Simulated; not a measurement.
# SrAlGeH: structure types compared

Aim: relax 2 candidate structures of SrAlGeH by the same steps and rank them by energy.

Method: DFT PBE, scalar-relativistic, plane waves, PAW.

**1. The structure to begin with**

Symmetry: P3m1, No. 156, trigonal system. The conventional cell has a = 4.266 Å, b = 4.266 Å, c = 4.967 Å, α = 90.00°, β = 90.00°, γ = 120.00°. Around Sr (site symmetry 3m) lie 3 H at 2.51 Å. Al (site symmetry 3m) has 1 H at 1.75 Å in its first shell of neighbours. Ge (site symmetry 3m) is surrounded by 3 Al at 2.52 Å. H (site symmetry 3m) has 1 Al at 1.75 Å and 3 Sr at 2.51 Å in its first shell of neighbours.

As a file:

```xyz
4
Lattice="4.2658 0.0000 0.0000 -2.1329 3.6943 0.0000 0.0000 0.0000 4.9673" Properties=species:S:1:pos:R:3 pbc="T T T"
Sr    0.0000    2.4629    0.0229
Al    0.0000    0.0000    2.2753
Ge    2.1329    1.2314    2.7881
H     0.0000    0.0000    0.5228
```

This is candidate A: structure listed in a database for this formula (P3m1, No. 156).

**2. Probe: one point at the start (candidate A)**

File input.yaml:

```yaml
crystal:
  lattice:
    - [4.2657904268, 0.0, 0.0]
    - [-2.1328952134, 3.6942828768, 0.0]
    - [0.0, 0.0, 4.967268]
  atoms:
    - { symbol: Sr, position: [0.33333333, 0.66666667, 0.004601] }
    - { symbol: Al, position: [0.0, 0.0, 0.458049] }
    - { symbol: Ge, position: [0.66666667, 0.33333333, 0.561296] }
    - { symbol: H, position: [0.0, 0.0, 0.105252] }
basis:
  ecutwfc: 420
kpoints:
  mp_grid: { grid: [6, 6, 4] }
hamiltonian:
  xc: pbe
scf:
  occupations: { method: gaussian, width: 0.1 }
  lower_state_search: "off"
output:
  forces: true
  stress: true
  eigenvalues: true
```

Launch:

```console
> dft run input.yaml --threads 1 --pin off --max-ram 2560MiB --backend cpu --events-out ev --progress --plain --runs-dir out
```

The log of the run (excerpt; [...] marks lines left out):

```text
Warning: RAYON_NUM_THREADS=1 ignored (pool sized by the plan → 1); use --threads N
[...]
Pseudopotentials: kind: paw
Pseudopotential: Sr, paw, valence charge 10, recommended cutoff 420 eV (normal), Sr.paw
Pseudopotential: Al, paw, valence charge 3, recommended cutoff 420 eV (normal), Al.paw
Pseudopotential: Ge, paw, valence charge 14, recommended cutoff 420 eV (normal), Ge.paw
Pseudopotential: H, paw, valence charge 1, recommended cutoff 420 eV (normal), H.paw
Functional definition: PBE
[...]
Crystal: 4 atoms, lattice volume = 78.279 Å³
Basis set: ecut = 420 eV, 1499 PW (Γ), exchange–correlation on 60×60×72 points (8 copies of the dense FFT grid, shifted against one another)
[...]
Free energy (F): -8394.598291 eV
[...]
E sigma→0 (E₀):  -8394.598291 eV
Fermi energy:    7.848881 eV
[...]
--- Forces (eV/Å), atoms counted from 1 ---
  atom   1  Sr     0.00000000     0.00000000    -0.04466711
  atom   2  Al     0.00000000     0.00000000     0.00877972
  atom   3  Ge    -0.00000000    -0.00000000     0.01479221
  atom   4  H     -0.00000000    -0.00000000     0.02107728
[...]
--- Stress (GPa, compression-positive) ---
        0.188878       0.000000      -0.000000
        0.000000       0.188878      -0.000000
       -0.000000      -0.000000       0.027439
  P = ⅓ Tr σ = 0.1351 GPa (1.351 kbar)
--- Band table (eV; the first three rows and the last of 24) ---
  k-point 0: bands = ["-27.6526", "-15.9963", "-15.9963", "-15.9545", "-15.9545", "-15.9511", "-9.7611", "-9.6013", "-9.6013", "-2.2722", "2.8764", "6.1311", "6.9608", "6.9608", "8.8566", "10.6919", "10.6919", "11.9696"]
[...]
```

Wall time 3 s (1 thread of Arm Neoverse V2, shared host); peak memory 0.35 GiB.

The probe gives pressure 0.1 GPa, largest force 0.04 eV/Å, gap on this mesh 0.75 eV. By this gap the next run takes a mesh of 6×6×6 and a smearing of 0.02 eV.

**3. Full relaxation (candidate A)**

input.yaml, as its differences from that of step 2:

```diff
@@ -13,3 +13,3 @@
 kpoints:
-  mp_grid: { grid: [6, 6, 4] }
+  mp_grid: { grid: [6, 6, 6] }
 hamiltonian:
@@ -17,4 +17,3 @@
 scf:
-  occupations: { method: gaussian, width: 0.1 }
-  lower_state_search: "off"
+  occupations: { method: gaussian, width: 0.02 }
 output:
@@ -23 +22,6 @@
   eigenvalues: true
+relax:
+  adjacent_minimum: "off"
+  f_tol: 0.01
+  max_steps: 80
+  cell: { stress_tol: 0.05 }
```

Launch:

```console
> dft run input.yaml --threads 1 --pin off --max-ram 2560MiB --backend cpu --events-out ev --progress --plain --runs-dir out
```

The log of the run:

```text
Warning: RAYON_NUM_THREADS=1 ignored (pool sized by the plan → 1); use --threads N
Engine: dft, aarch64-unknown-linux-gnu
[... 6 set-up lines as earlier in the session ...]
  parameter kappa = 0.804
  parameter beta = 0.06672455060314922
  exchange = pbe_x(kappa = kappa, mu = beta*pi^2/3)
  correlation = pbe_c(beta = beta)
Crystal: 4 atoms, lattice volume = 78.279 Å³
Basis set: ecut = 420 eV, 1499 PW (Γ), exchange–correlation on 60×60×72 points (8 copies of the dense FFT grid, shifted against one another)
Bands: 18, of which v1, the nominal top of the filled ones, is band 14 counted from 1 (13 counted from 0)
Symmetry: 6 space group operations
Space group: P3m1 (ITA 156), of the structure as read, at distance tolerance 4.3e-5 Å
k-points: 34 of 216 (time reversal used)
Non-local potential: Sr, projectors of the file, l = 0: 3, l = 1: 2, l = 2: 2
Non-local potential: Al, projectors of the file, l = 0: 2, l = 1: 2, l = 2: 1
Non-local potential: Ge, projectors of the file, l = 0: 2, l = 1: 2, l = 2: 3, l = 3: 1
Non-local potential: H, projectors of the file, l = 0: 2, l = 1: 1
PAW form: soft (Blöchl's): semilocal exchange-correlation on the pseudo side does not see the compensation charge
PAW one-centre angular grid: Sr, 110 points (default); XC on 64 Gauss nodes
PAW one-centre angular grid: Al, 110 points (default); XC on 64 Gauss nodes
PAW one-centre angular grid: Ge, 590 points (default); XC on 64 Gauss nodes
PAW one-centre angular grid: H, 110 points (default); XC on 64 Gauss nodes
Initial density: superposition of atomic densities (neutral atoms: chi_scale 0, normalization atom), corrected by the library's trained network
Initial wavefunctions: pseudopotential atomic-orbital guess
Functional: x = pbe(κ = 0.804, μ = 0.2195149727645171), c = pbe(β = 0.06672455060314922)
SCF iter   1: F=—  HF=-8394.597538 eV  |F-HF|=—  |Δ(HF+E_count)|=         —  Δρ=2.39e-3  dr2=5.11e-3  ethr=1.77e-3  ⟨swp⟩=7.6  Hψ=3829  notcnv=0
preconditioner: auto → Resta (q_TF=auto, 2.299 Å⁻¹)  ε∞=4.6  [insulator: Δε(μ)=0.734 eV  Ē_g=7.007 eV  σ=0.020 eV  W_gap=1.00  n_scr=20 (ndim 8)  ℏωp=13.3 eV  f_vac=0.000  D(μ)=0.00/eV (n_scr^D=0)  ε∞_Penn≈4.6]
SCF iter   2: F=—  HF=-8394.597641 eV  |F-HF|=—  |Δ(HF+E_count)|=   1.03e-4  Δρ=1.48e-3  dr2=2.21e-3  ethr=1.83e-5  ⟨swp⟩=2.0  Hψ=1260  notcnv=0
SCF iter   3: F=—  HF=-8394.597655 eV  |F-HF|=—  |Δ(HF+E_count)|=   1.31e-5  Δρ=6.04e-4  dr2=3.55e-4  ethr=7.90e-6  ⟨swp⟩=2.3  Hψ=1199  notcnv=0
SCF iter   4: F=—  HF=-8394.597367 eV  |F-HF|=—  |Δ(HF+E_count)|=   2.87e-4  Δρ=2.00e-4  dr2=6.77e-5  ethr=1.27e-6  ⟨swp⟩=2.0  Hψ=1054  notcnv=0
SCF iter   5: F=—  HF=-8394.597284 eV  |F-HF|=—  |Δ(HF+E_count)|=   8.32e-5  Δρ=7.67e-5  dr2=9.31e-6  ethr=2.42e-7  ⟨swp⟩=2.8  Hψ=987  notcnv=0
SCF iter   6: F=—  HF=-8394.597284 eV  |F-HF|=—  |Δ(HF+E_count)|=   3.18e-7  Δρ=1.40e-5  dr2=2.02e-7  ethr=3.33e-8  ⟨swp⟩=3.0  Hψ=1026  notcnv=0
SCF iter   7: F=-8394.597284 eV  HF=-8394.597284 eV  |F-HF|=1.66e-8  |Δ(HF+E_count)|=   6.86e-8  Δρ=4.62e-6  dr2=2.38e-8  ethr=3.57e-10  ⟨swp⟩=6.5  Hψ=3111  notcnv=0
SCF 1 converged in 7 iterations: F = -8394.597284 eV  dr2 = 2.38e-8
relax step   1: F+E_penalty+E_count = -8394.59728441 eV  Δ(F+E_penalty+E_count) = +0.000e0 eV  max|allowed force component| = 4.552e-2 eV/Å  Δτ_max = 0.0000 Å  P = +0.133 GPa  Ω = 78.279 Å³  (7 SCF iters, dr2 threshold 1.00e-7 eV, accepted)
Crystal: 4 atoms, lattice volume = 78.286 Å³
Initial density: handed on by an earlier stage of this run
Initial wavefunctions: those handed on with the density
iter 1 solved again at ethr=7.17e-5 eV; its pass at ethr=3.10e-3 eV (dr2=2.01e-2 eV) is discarded
SCF iter   1: F=—  HF=-8394.593003 eV  |F-HF|=—  |Δ(HF+E_count)|=         —  Δρ=3.25e-3  dr2=2.07e-2  ethr=7.17e-5  ⟨swp⟩=2.0  Hψ=4172  notcnv=0
preconditioner: auto → Resta (q_TF=auto, 2.299 Å⁻¹)  ε∞=4.6  [insulator: Δε(μ)=0.492 eV  Ē_g=7.021 eV  σ=0.020 eV  W_gap=1.00  n_scr=20 (ndim 8)  ℏωp=13.3 eV  f_vac=0.000  D(μ)=0.00/eV (n_scr^D=0)  ε∞_Penn≈4.6]
SCF iter   2: F=—  HF=-8394.588276 eV  |F-HF|=—  |Δ(HF+E_count)|=   4.73e-3  Δρ=1.74e-3  dr2=5.40e-3  ethr=7.17e-5  ⟨swp⟩=2.2  Hψ=788  notcnv=0
SCF iter   3: F=—  HF=-8394.586731 eV  |F-HF|=—  |Δ(HF+E_count)|=   1.54e-3  Δρ=3.02e-4  dr2=5.19e-5  ethr=1.93e-5  ⟨swp⟩=3.0  Hψ=1079  notcnv=0
SCF iter   4: F=—  HF=-8394.586706 eV  |F-HF|=—  |Δ(HF+E_count)|=   2.43e-5  Δρ=1.34e-4  dr2=1.25e-5  ethr=1.85e-7  ⟨swp⟩=2.0  Hψ=1055  notcnv=0
SCF iter   5: F=—  HF=-8394.586692 eV  |F-HF|=—  |Δ(HF+E_count)|=   1.40e-5  Δρ=3.48e-5  dr2=1.45e-6  ethr=4.46e-8  ⟨swp⟩=2.0  Hψ=1054  notcnv=0
SCF iter   6: F=—  HF=-8394.586692 eV  |F-HF|=—  |Δ(HF+E_count)|=   8.87e-9  Δρ=1.42e-5  dr2=1.49e-7  ethr=5.18e-9  ⟨swp⟩=2.0  Hψ=884  notcnv=0
SCF iter   7: F=-8394.586692 eV  HF=-8394.586692 eV  |F-HF|=3.31e-9  |Δ(HF+E_count)|=   3.84e-8  Δρ=2.79e-6  dr2=5.36e-9  ethr=4.63e-10  ⟨swp⟩=5.4  Hψ=2569  notcnv=0
SCF 2 converged in 7 iterations: F = -8394.586692 eV  dr2 = 5.36e-9
relax step   2: F+E_penalty+E_count = -8394.58669247 eV  Δ(F+E_penalty+E_count) = +1.059e-2 eV  max|allowed force component| = 2.703e-1 eV/Å  Δτ_max = 0.0698 Å  P = +0.232 GPa  Ω = 78.286 Å³  energy of the carried Pulay correction = -1.899e-6 eV  (7 SCF iters, dr2 threshold 1.30e-7 eV, rejected (line search))
Crystal: 4 atoms, lattice volume = 78.483 Å³
iter 1 solved again at ethr=5.15e-5 eV; its pass at ethr=3.10e-3 eV (dr2=1.44e-2 eV) is discarded
SCF iter   1: F=—  HF=-8394.602267 eV  |F-HF|=—  |Δ(HF+E_count)|=         —  Δρ=2.75e-3  dr2=1.50e-2  ethr=5.15e-5  ⟨swp⟩=2.2  Hψ=4174  notcnv=0
preconditioner: auto → Resta (q_TF=auto, 2.298 Å⁻¹)  ε∞=4.6  [insulator: Δε(μ)=0.741 eV  Ē_g=7.011 eV  σ=0.020 eV  W_gap=1.00  n_scr=20 (ndim 8)  ℏωp=13.3 eV  f_vac=0.000  D(μ)=0.00/eV (n_scr^D=0)  ε∞_Penn≈4.6]
SCF iter   2: F=—  HF=-8394.598824 eV  |F-HF|=—  |Δ(HF+E_count)|=   3.44e-3  Δρ=1.47e-3  dr2=3.91e-3  ethr=5.15e-5  ⟨swp⟩=2.1  Hψ=786  notcnv=0
SCF iter   3: F=—  HF=-8394.597737 eV  |F-HF|=—  |Δ(HF+E_count)|=   1.09e-3  Δρ=2.67e-4  dr2=3.96e-5  ethr=1.40e-5  ⟨swp⟩=2.4  Hψ=1031  notcnv=0
SCF iter   4: F=—  HF=-8394.597677 eV  |F-HF|=—  |Δ(HF+E_count)|=   5.99e-5  Δρ=1.13e-4  dr2=1.00e-5  ethr=1.42e-7  ⟨swp⟩=2.0  Hψ=1065  notcnv=0
SCF iter   5: F=—  HF=-8394.597659 eV  |F-HF|=—  |Δ(HF+E_count)|=   1.79e-5  Δρ=3.25e-5  dr2=1.42e-6  ethr=3.59e-8  ⟨swp⟩=2.0  Hψ=1054  notcnv=0
SCF iter   6: F=—  HF=-8394.597664 eV  |F-HF|=—  |Δ(HF+E_count)|=   4.56e-6  Δρ=1.30e-5  dr2=1.20e-7  ethr=5.08e-9  ⟨swp⟩=2.0  Hψ=884  notcnv=0
SCF iter   7: F=—  HF=-8394.597664 eV  |F-HF|=—  |Δ(HF+E_count)|=   4.79e-8  Δρ=2.71e-6  dr2=4.85e-9  ethr=4.28e-10  ⟨swp⟩=3.0  Hψ=1064  notcnv=0
SCF iter   8: F=—  HF=-8394.597664 eV  |F-HF|=—  |Δ(HF+E_count)|=   4.10e-9  Δρ=4.09e-7  dr2=1.21e-10  ethr=1.73e-11  ⟨swp⟩=2.0  Hψ=1052  notcnv=0
SCF iter   9: F=-8394.597664 eV  HF=-8394.597664 eV  |F-HF|=5.46e-12  |Δ(HF+E_count)|=  6.55e-11  Δρ=6.23e-8  dr2=3.76e-12  ethr=1.00e-12  ⟨swp⟩=5.0  Hψ=2393  notcnv=0
SCF 3 converged in 9 iterations: F = -8394.597664 eV  dr2 = 3.76e-12
relax step   3: F+E_penalty+E_count = -8394.59766410 eV  Δ(F+E_penalty+E_count) = -3.797e-4 eV  max|allowed force component| = 2.155e-2 eV/Å  Δτ_max = 0.0112 Å  P = +0.015 GPa  Ω = 78.483 Å³  energy of the carried Pulay correction = -5.982e-5 eV  (9 SCF iters, accepted)
Crystal: 4 atoms, lattice volume = 78.523 Å³
iter 1 solved again at ethr=8.32e-9 eV; its pass at ethr=3.10e-3 eV (dr2=2.33e-6 eV) is discarded
SCF iter   1: F=—  HF=-8394.597745 eV  |F-HF|=—  |Δ(HF+E_count)|=         —  Δρ=5.23e-5  dr2=2.49e-6  ethr=8.32e-9  ⟨swp⟩=2.9  Hψ=3868  notcnv=0
preconditioner: auto → Resta (q_TF=auto, 2.297 Å⁻¹)  ε∞=4.6  [insulator: Δε(μ)=0.721 eV  Ē_g=7.009 eV  σ=0.020 eV  W_gap=1.00  n_scr=20 (ndim 8)  ℏωp=13.3 eV  f_vac=0.000  D(μ)=0.00/eV (n_scr^D=0)  ε∞_Penn≈4.6]
SCF iter   2: F=—  HF=-8394.597675 eV  |F-HF|=—  |Δ(HF+E_count)|=   6.96e-5  Δρ=2.94e-5  dr2=7.71e-7  ethr=8.32e-9  ⟨swp⟩=2.0  Hψ=746  notcnv=0
SCF iter   3: F=—  HF=-8394.597675 eV  |F-HF|=—  |Δ(HF+E_count)|=   1.71e-7  Δρ=6.42e-6  dr2=2.45e-8  ethr=1.04e-10  ⟨swp⟩=4.5  Hψ=3084  notcnv=0
SCF iter   4: F=-8394.597675 eV  HF=-8394.597675 eV  |F-HF|=2.29e-10  |Δ(HF+E_count)|=   2.34e-8  Δρ=2.67e-6  dr2=5.71e-9  ethr=8.73e-11  ⟨swp⟩=4.3  Hψ=2210  notcnv=0
SCF 4 converged in 4 iterations: F = -8394.597675 eV  dr2 = 5.71e-9
relax step   4: F+E_penalty+E_count = -8394.59767502 eV  Δ(F+E_penalty+E_count) = -1.093e-5 eV  max|allowed force component| = 1.595e-2 eV/Å  Δτ_max = 0.0007 Å  P = -0.007 GPa  Ω = 78.523 Å³  energy of the carried Pulay correction = -7.159e-5 eV  (4 SCF iters, dr2 threshold 2.90e-8 eV, accepted)
Crystal: 4 atoms, lattice volume = 78.535 Å³
iter 1 solved again at ethr=2.09e-8 eV; its pass at ethr=3.10e-3 eV (dr2=5.85e-6 eV) is discarded
SCF iter   1: F=—  HF=-8394.597765 eV  |F-HF|=—  |Δ(HF+E_count)|=         —  Δρ=9.85e-5  dr2=6.44e-6  ethr=2.09e-8  ⟨swp⟩=2.9  Hψ=3703  notcnv=0
preconditioner: auto → Resta (q_TF=auto, 2.297 Å⁻¹)  ε∞=4.6  [insulator: Δε(μ)=0.723 eV  Ē_g=7.009 eV  σ=0.020 eV  W_gap=1.00  n_scr=20 (ndim 8)  ℏωp=13.3 eV  f_vac=0.000  D(μ)=0.00/eV (n_scr^D=0)  ε∞_Penn≈4.6]
SCF iter   2: F=—  HF=-8394.597692 eV  |F-HF|=—  |Δ(HF+E_count)|=   7.25e-5  Δρ=5.54e-5  dr2=2.19e-6  ethr=2.09e-8  ⟨swp⟩=1.2  Hψ=619  notcnv=0
SCF iter   3: F=—  HF=-8394.597692 eV  |F-HF|=—  |Δ(HF+E_count)|=   4.66e-7  Δρ=5.34e-6  dr2=2.61e-8  ethr=7.81e-9  ⟨swp⟩=2.0  Hψ=731  notcnv=0
SCF iter   4: F=-8394.597692 eV  HF=-8394.597692 eV  |F-HF|=6.34e-9  |Δ(HF+E_count)|=   7.39e-9  Δρ=2.49e-6  dr2=4.89e-9  ethr=5.68e-11  ⟨swp⟩=6.1  Hψ=2973  notcnv=0
SCF 5 converged in 4 iterations: F = -8394.597692 eV  dr2 = 4.89e-9
relax step   5: F+E_penalty+E_count = -8394.59769194 eV  Δ(F+E_penalty+E_count) = -1.692e-5 eV  max|allowed force component| = 1.612e-3 eV/Å  Δτ_max = 0.0014 Å  P = -0.006 GPa  Ω = 78.535 Å³  energy of the carried Pulay correction = -7.517e-5 eV  (4 SCF iters, dr2 threshold 1.59e-8 eV, accepted)
Initial wavefunctions: pseudopotential atomic-orbital guess (no wavefunctions were taken with the density)
iter 1 solved again at ethr=7.68e-7 eV; its pass at ethr=3.10e-3 eV (dr2=2.15e-4 eV) is discarded
SCF iter   1: F=—  HF=-8394.597484 eV  |F-HF|=—  |Δ(HF+E_count)|=         —  Δρ=1.95e-4  dr2=6.33e-7  ethr=7.68e-7  ⟨swp⟩=3.2  Hψ=5520  notcnv=0
SCF iter   2: F=—  HF=-8394.597677 eV  |F-HF|=—  |Δ(HF+E_count)|=   1.94e-4  Δρ=9.86e-5  dr2=1.62e-7  ethr=2.26e-9  ⟨swp⟩=2.8  Hψ=1241  notcnv=0
SCF iter   3: F=—  HF=-8394.597766 eV  |F-HF|=—  |Δ(HF+E_count)|=   8.83e-5  Δρ=1.20e-5  dr2=1.11e-8  ethr=5.78e-10  ⟨swp⟩=2.0  Hψ=1052  notcnv=0
SCF iter   4: F=—  HF=-8394.597767 eV  |F-HF|=—  |Δ(HF+E_count)|=   1.14e-6  Δρ=1.02e-6  dr2=4.50e-10  ethr=3.97e-11  ⟨swp⟩=2.0  Hψ=1054  notcnv=0
SCF iter   5: F=—  HF=-8394.597767 eV  |F-HF|=—  |Δ(HF+E_count)|=   3.14e-9  Δρ=3.12e-7  dr2=1.01e-10  ethr=1.61e-12  ⟨swp⟩=2.0  Hψ=1051  notcnv=0
SCF iter   6: F=-8394.597767 eV  HF=-8394.597767 eV  |F-HF|=1.82e-12  |Δ(HF+E_count)|=  7.46e-11  Δρ=9.53e-8  dr2=5.33e-12  ethr=1.00e-12  ⟨swp⟩=5.0  Hψ=2303  notcnv=0
SCF 6 converged in 6 iterations: F = -8394.597767 eV  dr2 = 5.33e-12
relax step   6: F+E_penalty+E_count = -8394.59776682 eV  Δ(F+E_penalty+E_count) = -7.487e-5 eV  max|allowed force component| = 1.584e-3 eV/Å  Δτ_max = 0.0000 Å  P = -0.005 GPa  Ω = 78.535 Å³  stress off target by 5.21e-3 GPa  SCF on the basis re-selected at this cell (its energy is not comparable with the rows above)  (6 SCF iters)
basis re-selected at this cell: Δ(F+E_penalty+E_count) = -7.487e-5 eV, ΔP = +0.001 GPa vs the last step (what re-selecting the basis moved, of the pressure what is left beyond the Pulay correction that the steps carried, after the strain that the cell walked since its last selection, with what the two solves' SCF thresholds leave and, on support functions, any second-order correction that the steps lacked; it is no measure of the basis error at this ecutwfc). This SCF's stress stands 5.21e-3 GPa from its target on what of the cell is left free (relax.cell.stress_tol is 5.00e-2 GPa) and its largest allowed force component is 1.58e-3 eV/Å (relax.f_tol is 1.00e-2 eV/Å): within both
SCF converged after 6 iterations
Free energy (F): -8394.597767 eV
Harris-Foulkes:  -8394.597767 eV  (|F-HF|=1.82e-12)
Internal energy: -8394.597767 eV  (E = F + TS)
E sigma→0 (E₀):  -8394.597767 eV
Fermi energy:    7.813758 eV
--- Per-component energies (eV) ---
  E_band       = -238.963173
  E_kinetic    = 393.436207
  E_local      = -3316.310451  (includes V_loc(G=0)·N_el)
  E_nonlocal   = 631.847370
  E_hartree    = 1339.302084
  E_xc         = -298.082885
  E_vxc        = -267.932747  (∫ρ·V_xc dr)
  E_paw        = -5182.701023  (= ΣΔE_a)
  E_vpaw       = -358.606769  (= ΣTr[D̂ρ^β])
  E_aug_tail   = -0.000924  (compensation charges beyond the density's cutoff)
  E_ewald      = -1962.088145
  E_smearing   = -0.000000  (= −TS)
  E_closure    = -0.000000  (closes the sum)
  Σ components = -8394.597767   (vs F -8394.597767, Δ=0.00e0)
--- Forces (eV/Å), atoms counted from 1 ---
  atom   1  Sr     0.00000000     0.00000000     0.00019817
  atom   2  Al     0.00000000     0.00000000    -0.00074419
  atom   3  Ge     0.00000000    -0.00000000    -0.00104043
  atom   4  H      0.00000000    -0.00000000     0.00158313
  max |Σ_I F_I| component: 3.32e-6 eV/Å
--- Stress (GPa, compression-positive) ---
       -0.005212       0.000000       0.000000
        0.000000      -0.005212       0.000000
        0.000000       0.000000      -0.003924
  P = ⅓ Tr σ = -0.0048 GPa (-0.048 kbar)
--- Band table (eV; the first three rows and the last of 34) ---
  k-point 0: bands = ["-27.6961", "-16.0268", "-16.0268", "-15.9850", "-15.9850", "-15.9814", "-9.8028", "-9.6445", "-9.6445", "-2.2895", "2.8474", "6.0904", "6.9311", "6.9311", "8.8224", "10.6644", "10.6644", "11.9195"]
  k-point 1: bands = ["-27.6959", "-16.0268", "-16.0268", "-15.9851", "-15.9851", "-15.9813", "-9.8174", "-9.6438", "-9.6438", "-2.1694", "2.4779", "6.4258", "7.0149", "7.0149", "8.9513", "10.1630", "10.1630", "11.4798"]
  k-point 2: bands = ["-27.6955", "-16.0267", "-16.0267", "-15.9852", "-15.9852", "-15.9811", "-9.8463", "-9.6423", "-9.6423", "-1.8946", "1.8186", "7.0687", "7.2097", "7.2097", "9.0895", "9.6284", "9.6284", "10.6951"]
  k-point 33: bands = ["-27.6828", "-16.0255", "-16.0246", "-15.9864", "-15.9857", "-15.9783", "-9.7989", "-9.7931", "-9.7681", "-0.3351", "1.4569", "3.6652", "4.6164", "6.2979", "9.7036", "11.4071", "12.5473", "12.6057"]
--- Relaxed structure (5 steps of the walk, 4 accepted, 1 SCFs on fresh bases) ---
  F+E_penalty+E_count = -8394.59776682 eV   max|allowed force component| = 1.584e-3 eV/Å   (the final SCF, on the basis selected at the relaxed cell)
  cell:  # Å, volume = 78.5352 Å³
    - [4.270110352202015, 3.197387109825036e-19, -5.121450525682568e-34]
    - [-2.1350551761010075, 3.6980240419698616, 2.8618149537205623e-33]
    - [-5.9636350510989785e-34, 3.503635592520649e-33, 4.973423902048022]
  atoms:
    - { symbol: Sr, position: [0.3333333333333333, 0.6666666666666666, 0.002166362451126118] }
    - { symbol: Al, position: [-1.4898760248463496e-34, -2.3025282230267905e-34, 0.4582868377772104] }
    - { symbol: Ge, position: [0.6666666666666666, 0.3333333333333333, 0.5620513862394468] }
    - { symbol: H, position: [-7.71491633822794e-35, -5.647710735726089e-35, 0.10669341353221658] }
```

Run time: 30 s. Hardware: 1 thread of Arm Neoverse V2, shared host; peak memory 0.38 GiB.

The steps of the relaxation:

```csv
step,energy from step 1 (eV/cell),largest force component (eV/Å),pressure (GPa),volume (Å³)
1,0.0000,0.0455,0.13,78.28
2,0.0106,0.2703,0.23,78.29
3,-0.0004,0.0215,0.01,78.48
4,-0.0004,0.0159,-0.01,78.52
5,-0.0004,0.0016,-0.01,78.54
6,-0.0005,0.0016,0.00,78.54
```

Step 1 is the start. Step 6 repeats the geometry before it on a plane-wave basis chosen anew for that cell, so its energy need not be comparable with the rows above. Step 2 was tried and not accepted.

|  | before | after | change |
| --- | --- | --- | --- |
| a (Å) | 4.266 | 4.270 | +0.1 % |
| b (Å) | 4.266 | 4.270 | +0.1 % |
| c (Å) | 4.967 | 4.973 | +0.1 % |
| volume (Å³/atom) | 19.57 | 19.63 | +0.3 % |
| shortest distance (Å) | 1.752 | 1.749 | -0.2 % |
| space group (0.01 Å) | P3m1 | P3m1 | same |

The run keeps the 6 symmetry operations of the start, so it could not have lowered the symmetry.

**4. Candidate B: SrCuSF type (P4/nmm, No. 129)**

The structure is tetragonal, space group P4/nmm (No. 129). Conventional cell: a = 4.121 Å, b = 4.121 Å, c = 9.020 Å, α = 90.00°, β = 90.00°, γ = 90.00°. Sr (site symmetry 4mm) is surrounded by 4 Al at 2.56 Å. Al (site symmetry -4m2) has 4 Sr at 2.56 Å and 4 Al at 2.91 Å in its first shell of neighbours. Ge (site symmetry 4mm) has 4 H at 2.54 Å in its first shell of neighbours. Around H (site symmetry -4m2) lie 4 Ge at 2.54 Å.

```
Sr Al Ge H
1.0
     4.12113    0.00000    0.00000
     0.00000    4.12113    0.00000
     0.00000    0.00000    9.02043
Sr Al Ge H
2 2 2 2
Direct
  0.50000 0.00000 0.16770
  0.00000 0.50000 0.83230
  0.50000 0.50000 0.00000
  0.00000 0.00000 0.00000
  0.50000 0.00000 0.66480
  0.00000 0.50000 0.33520
  0.50000 0.50000 0.50000
  0.00000 0.00000 0.50000
```

[end of part 1 of 4]
